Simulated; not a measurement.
**C3H4IIn: a spread of methods and bases**

How do the results and run time of C3H4IIn respond when the settings are drawn wide?

Program: an electronic-structure code, Gaussian basis. Level of theory: the settings change from run to run. These are calculated values, not measurements.

## Step 1: The relaxed structure

An earlier PBE0-D4 in a triple-zeta def2 set relaxation fixed the geometry. In, I take a core potential in def2 sets; no spin-orbit term is included.

SMILES `C#[C][In]([CH3])[I]`, 9 atoms, charge 0, spin multiplicity 1.

Atoms are counted from 1 here; the program's logs count them from 0.

Bond lengths: C1–C2 1.209 Å, C1–H6 1.067 Å, C2–In3 2.082 Å, In3–C4 2.130 Å, In3–I5 2.669 Å, C4–H7 1.089 Å, C4–H8 1.091 Å, C4–H9 1.090 Å. Angles: C2–C1–H6 179.6°, C1–C2–In3 179.4°, C2–In3–C4 128.6°, C2–In3–I5 113.5°, C4–In3–I5 118.0°, In3–C4–H7 109.5°, In3–C4–H8 108.8°, In3–C4–H9 110.2°, H7–C4–H8 109.1°, H7–C4–H9 110.3°, H8–C4–H9 108.9°.

Geometry (Å):

```
C     0.84604    2.60664    1.32576
C     0.56371    1.68193    0.59998
In    0.07138    0.07669   -0.63116
C    -0.67326   -1.84099   -0.07814
I     0.46622    0.56698   -3.22498
H     1.09743    3.42660    1.95985
H    -1.22807   -2.27015   -0.91087
H     0.17073   -2.49046    0.16023
H    -1.31418   -1.75723    0.79932
```

## Step 2: CAM-B3LYP/def2-TZVPP

in.yaml

```yaml
crystal:
  periodic: [false, false, false]
  atoms:
    - {symbol: C, position_ang: [0.846038, 2.606638, 1.325761]}
    - {symbol: C, position_ang: [0.563705, 1.681928, 0.599985]}
    - {symbol: In, position_ang: [0.071383, 0.076690, -0.631156]}
    - {symbol: C, position_ang: [-0.673259, -1.840995, -0.078138]}
    - {symbol: I, position_ang: [0.466218, 0.566977, -3.224975]}
    - {symbol: H, position_ang: [1.097434, 3.426604, 1.959847]}
    - {symbol: H, position_ang: [-1.228067, -2.270151, -0.910869]}
    - {symbol: H, position_ang: [0.170728, -2.490459, 0.160225]}
    - {symbol: H, position_ang: [-1.314180, -1.757233, 0.799319]}
basis:
  gaussian: {orbitals: def2-TZVPP}
hamiltonian: {xc: {name: CAM-B3LYP}}
```

The run is started by

```console
$ dft run in.yaml --threads 4 --pin off --events-out ev --progress --plain --max-ram 10444MiB
```

The program printed:

```text
Functional definition: CAM-B3LYP
  name "CAM-B3LYP"
  cite "Yanai, Tew & Handy, Chem. Phys. Lett. 393, 51 (2004) doi:10.1016/j.cplett.2004.06.011"
  cite "Iikura, Tsuneda, Yanai & Hirao, J. Chem. Phys. 115, 3540 (2001) doi:10.1063/1.1383587"
  cite "Becke, Phys. Rev. A 38, 3098 (1988) doi:10.1103/PhysRevA.38.3098"
  cite "Lee, Yang & Parr, Phys. Rev. B 37, 785 (1988) doi:10.1103/PhysRevB.37.785"
  cite "Vosko, Wilk & Nusair, Can. J. Phys. 58, 1200 (1980) doi:10.1139/p80-159"
  parameter alpha = 0.19
  parameter beta = 0.46
  parameter omega = 0.33/bohr
  parameter ac = 0.81
  # Exact exchange under (alpha + beta erf(omega r))/r, Becke's under what is left of 1/r.
  exchange = (1 - alpha - beta)*b88_x + beta*b88_x_sr(omega) + alpha*exact_x + beta*exact_x_lr(omega)
  correlation = (1 - ac)*vwn5_c + ac*lyp_c
1652 factors; their error is unknown
399 factors; integrals over basis functions are off by at most 4.5e-5 eV
mean field evaluation 1: about -16440.5512 eV, gradient 6.2e1 eV
mean field evaluation 2: about -16440.7429 eV, gradient 5.9e1 eV
mean field evaluation 4: about -16449.3809 eV, gradient 2.4e0 eV
mean field evaluation 8: about -16449.3904 eV, gradient 8.0e-2 eV
mean field evaluation 16: about -16449.6271 eV, gradient 3.9e-4 eV
mean field -16449.62713732 eV, -604.5126473389 hartree, gradient 3.5e-5 eV, S^2 0.000000; 0 other end points of the search recorded, 0 dependent functions left out
reference -16449.62728195 eV, -604.5126526539 hartree; 34, 34 occupied and 215, 215 virtual orbitals, 1652 factors
Total energy: -16449.62728195 eV, -604.5126526539 hartree
```

Wall time 3.7 s (4 threads of Arm Neoverse V2, shared host); peak memory 0.64 GiB.

## Step 3: PBEsol/def2-SVP

Options: finite nuclei, D3(BJ) dispersion.

Edit in.yaml of step 2 so:

```diff
@@ -13,3 +13,4 @@
 basis:
-  gaussian: {orbitals: def2-TZVPP}
-hamiltonian: {xc: {name: CAM-B3LYP}}
+  gaussian: {orbitals: def2-SVP, nuclear_model: gaussian}
+hamiltonian: {xc: {name: PBEsol}, dispersion: d3bj}
+output: {forces: true}
```

Launched as before.

The program printed, shortened:

```text
Functional definition: PBEsol
  name "PBEsol"
  cite "Perdew et al., Phys. Rev. Lett. 100, 136406 (2008) doi:10.1103/PhysRevLett.100.136406"
  cite "Perdew, Burke & Ernzerhof, Phys. Rev. Lett. 77, 3865 (1996) doi:10.1103/PhysRevLett.77.3865"
  parent pbesol
[...]
1338 factors; their error is unknown
[...]
mean field -16415.56789843 eV, -603.2609933956 hartree, gradient 5.6e-5 eV, S^2 0.000000; 0 other end points of the search recorded, 0 dependent functions left out
[...]
reference -16415.56794273 eV, -603.2609950238 hartree; 34, 34 occupied and 80, 80 virtual orbitals, 1338 factors
Total energy: -16415.67629618 eV, -603.2649769397 hartree
Atom 0 at     0.846038     2.606638     1.325761 Å, force     0.356647     1.168900     0.918645 eV/Å
Atom 1 at     0.563705     1.681928     0.599985 Å, force    -0.503248    -1.658632    -1.321940 eV/Å
Atom 2 at     0.071383     0.076690    -0.631156 Å, force    -0.016149    -0.027526     0.088239 eV/Å
Atom 3 at    -0.673259    -1.840995    -0.078138 Å, force     0.138549     0.404293    -0.132488 eV/Å
Atom 4 at     0.466218     0.566977    -3.224975 Å, force     0.022072     0.027011    -0.143091 eV/Å
Atom 5 at     1.097434     3.426604     1.959847 Å, force     0.178172     0.583858     0.455370 eV/Å
Atom 6 at    -1.228067    -2.270151    -0.910869 Å, force    -0.321983    -0.238602    -0.510672 eV/Å
Atom 7 at     0.170728    -2.490459     0.160225 Å, force     0.514242    -0.349869     0.128452 eV/Å
Atom 8 at    -1.314180    -1.757233     0.799319 Å, force    -0.368302     0.090566     0.517486 eV/Å
Dipole moment:    -0.124107    -0.243779     0.485421 e Å
```

Wall time 1.1 s (4 threads of Arm Neoverse V2, shared host).

Largest force 2.180 eV/Å, dipole 2.68 D.

## Step 4: B97M-V/def2-SVP

Edit in.yaml of step 3 so:

```diff
@@ -13,4 +13,4 @@
 basis:
-  gaussian: {orbitals: def2-SVP, nuclear_model: gaussian}
-hamiltonian: {xc: {name: PBEsol}, dispersion: d3bj}
+  gaussian: {orbitals: def2-SVP}
+hamiltonian: {xc: {name: B97M-V}}
 output: {forces: true}
```

Launched as before.

The program printed, shortened:

```text
Functional definition: B97M-V
  name "B97M-V"
  cite "Mardirossian & Head-Gordon, J. Chem. Phys. 142, 074111 (2015) doi:10.1063/1.4907719"
  cite "Becke, J. Chem. Phys. 107, 8554 (1997) doi:10.1063/1.475007"
  cite "Vydrov & Van Voorhis, J. Chem. Phys. 133, 244103 (2010) doi:10.1063/1.3521275"
  # Of w^i u^j: cxij and so on, Table III.
[...]
  gx(w, u) = cx00 + cx01*u + cx02*u^2 + (cx10 + cx11*u)*w
  gss(w, u) = css00 + css02*u^2 + css10*w + (css32*w^3 + css42*w^4)*u^2
  gos(w, u) = cos00 + cos01*u + cos03*u^3 + cos10*w + cos32*w^3*u^2
[...]
      + integral(e_c_pw_mod_opposite_spin*gos(b97_w_opposite, b97_u_opposite)) + vv10(b, c)
1338 factors; their error is unknown
[...]
mean field -16447.40630459 eV, -604.4310332414 hartree, gradient 1.9e-5 eV, S^2 0.000000; 0 other end points of the search recorded, 0 dependent functions left out
[...]
reference -16447.40636828 eV, -604.4310355817 hartree; 34, 34 occupied and 80, 80 virtual orbitals, 1338 factors
Total energy: -16447.40636828 eV, -604.4310355817 hartree
Atom 0 at     0.846038     2.606638     1.325761 Å, force     0.248489     0.813341     0.636770 eV/Å
Atom 1 at     0.563705     1.681928     0.599985 Å, force    -0.187639    -0.617703    -0.469542 eV/Å
Atom 2 at     0.071383     0.076690    -0.631156 Å, force    -0.030245    -0.080249    -0.004712 eV/Å
Atom 3 at    -0.673259    -1.840995    -0.078138 Å, force    -0.020648    -0.027652     0.022013 eV/Å
Atom 4 at     0.466218     0.566977    -3.224975 Å, force     0.051511     0.061078    -0.342390 eV/Å
Atom 5 at     1.097434     3.426604     1.959847 Å, force     0.033502     0.111548     0.087269 eV/Å
Atom 6 at    -1.228067    -2.270151    -0.910869 Å, force    -0.092239    -0.104876    -0.103344 eV/Å
Atom 7 at     0.170728    -2.490459     0.160225 Å, force     0.098313    -0.123170     0.042248 eV/Å
Atom 8 at    -1.314180    -1.757233     0.799319 Å, force    -0.101044    -0.032317     0.131688 eV/Å
Dipole moment:    -0.116690    -0.223380     0.477148 e Å
```

Wall time 6 s (4 threads of Arm Neoverse V2, shared host); peak memory 0.26 GiB.

Largest force 1.062 eV/Å, dipole 2.59 D.

## Step 5: revPBE0/def2-SVPD

This run has atoms shaken by 0.08 Å, a grid of angular degree 23, a point charge of -1.00 e beside it, D3(BJ) dispersion, the search for lower states set to full.

in.yaml

```yaml
crystal:
  periodic: [false, false, false]
  atoms:
    - {symbol: C, position_ang: [0.909758, 2.611847, 1.265557]}
    - {symbol: C, position_ang: [0.548468, 1.621927, 0.606353]}
    - {symbol: In, position_ang: [0.051005, 0.059085, -0.589062]}
    - {symbol: C, position_ang: [-0.684214, -1.867882, -0.002897]}
    - {symbol: I, position_ang: [0.439595, 0.601685, -3.222604]}
    - {symbol: H, position_ang: [1.115221, 3.489987, 1.894634]}
    - {symbol: H, position_ang: [-1.144570, -2.252796, -0.932480]}
    - {symbol: H, position_ang: [-0.038935, -2.412076, 0.167506]}
    - {symbol: H, position_ang: [-1.283577, -1.613457, 0.762801]}
basis:
  gaussian: {orbitals: def2-SVPD, final_grid: {core_spheres: 8, valence_spheres: 7, degree: 23}, point_charges: [{charge: -1.00, position_ang: [5.012, -0.112, 0.774]}]}
hamiltonian: {xc: {name: revPBE0}, dispersion: d3bj}
scf: {lower_state_search: full}
output: {forces: true}
```

Launched as before.

The program printed, shortened:

```text
Functional definition: revPBE0
  name "revPBE0"
  cite "Zhang & Yang, Phys. Rev. Lett. 80, 890 (1998) doi:10.1103/PhysRevLett.80.890"
  cite "Adamo & Barone, J. Chem. Phys. 110, 6158 (1999) doi:10.1063/1.478522"
  cite "Perdew, Burke & Ernzerhof, Phys. Rev. Lett. 77, 3865 (1996) doi:10.1103/PhysRevLett.77.3865"
[...]
1794 factors; integrals over basis functions are off by at most 8.2e-4 eV
[...]
mean field -16447.40592488 eV, -604.4310192872 hartree, gradient 2.2e-5 eV, S^2 0.000000; 0 other end points of the search recorded, 0 dependent functions left out
[...]
reference -16447.40598966 eV, -604.4310216680 hartree; 34, 34 occupied and 125, 125 virtual orbitals, 1794 factors
Total energy: -16447.82755052 eV, -604.4465137438 hartree
Atom 0 at     0.909758     2.611847     1.265557 Å, force    -0.808980    -0.923163    -0.492129 eV/Å
Atom 1 at     0.548468     1.621927     0.606353 Å, force     0.802361     2.672303     1.638155 eV/Å
Atom 2 at     0.051005     0.059085    -0.589062 Å, force     0.591480    -0.734575    -0.567508 eV/Å
Atom 3 at    -0.684214    -1.867882    -0.002897 Å, force    -9.679907     9.491437    -7.359725 eV/Å
Atom 4 at     0.439595     0.601685    -3.222604 Å, force    -0.149188    -0.023344    -0.013968 eV/Å
Atom 5 at     1.115221     3.489987     1.894634 Å, force     0.061249    -0.762108    -0.550162 eV/Å
Atom 6 at    -1.144570    -2.252796    -0.932480 Å, force    -0.573763     0.159865     0.559883 eV/Å
Atom 7 at    -0.038935    -2.412076     0.167506 Å, force    12.564486   -10.177389     3.851463 eV/Å
Atom 8 at    -1.283577    -1.613457     0.762801 Å, force    -2.707329     0.340227     2.941144 eV/Å
Dipole moment:     0.163771    -0.208557     0.724400 e Å
```

Wall time 3 s (4 threads of Arm Neoverse V2, shared host); peak memory 0.51 GiB.

Largest force 16.622 eV/Å, dipole 3.71 D.

## Step 6: RPA/def2-mTZVPP

Set apart from the defaults: atoms shaken by 0.03 Å.

in.yaml

```yaml
crystal:
  periodic: [false, false, false]
  atoms:
    - {symbol: C, position_ang: [0.905216, 2.641515, 1.334737]}
    - {symbol: C, position_ang: [0.580154, 1.643532, 0.637748]}
    - {symbol: In, position_ang: [0.038837, 0.057364, -0.652073]}
    - {symbol: C, position_ang: [-0.662424, -1.846825, -0.081254]}
    - {symbol: I, position_ang: [0.488297, 0.565365, -3.226210]}
    - {symbol: H, position_ang: [1.108661, 3.405682, 1.952970]}
    - {symbol: H, position_ang: [-1.214400, -2.260058, -0.904390]}
    - {symbol: H, position_ang: [0.195724, -2.467306, 0.132476]}
    - {symbol: H, position_ang: [-1.333296, -1.761853, 0.772389]}
basis:
  gaussian: {orbitals: def2-mTZVPP}
hamiltonian: {xc: {name: PBE0}}
correlation: {method: rpa}
```

Same command.

The program printed, shortened:

```text
Functional definition: PBE0
  name "PBE0"
  cite "Adamo & Barone, J. Chem. Phys. 110, 6158 (1999) doi:10.1063/1.478522"
  cite "Perdew, Burke & Ernzerhof, Phys. Rev. Lett. 77, 3865 (1996) doi:10.1103/PhysRevLett.77.3865"
  parent pbe
[...]
1488 factors; integrals over basis functions are off by at most 1.1e-3 eV
[...]
mean field -16445.34440311 eV, -604.3552597596 hartree, gradient 3.0e-6 eV, S^2 0.000000; 0 other end points of the search recorded, 0 dependent functions left out
11 core orbitals not correlated: weight in the atoms' cores, before any rotation towards them, 1.000 or more for the frozen orbitals, at most 0.000 for the correlated occupied ones
reference -16373.35519105 eV, -601.7097050122 hartree; 23, 23 occupied and 115, 115 virtual orbitals, 1488 factors
Total energy: -16400.13540195 eV, -602.6938596107 hartree
```

It took 4.6 s on 4 threads of Arm Neoverse V2, shared host; peak memory 0.4 GiB.

(Part 1 of 2 ends here.)
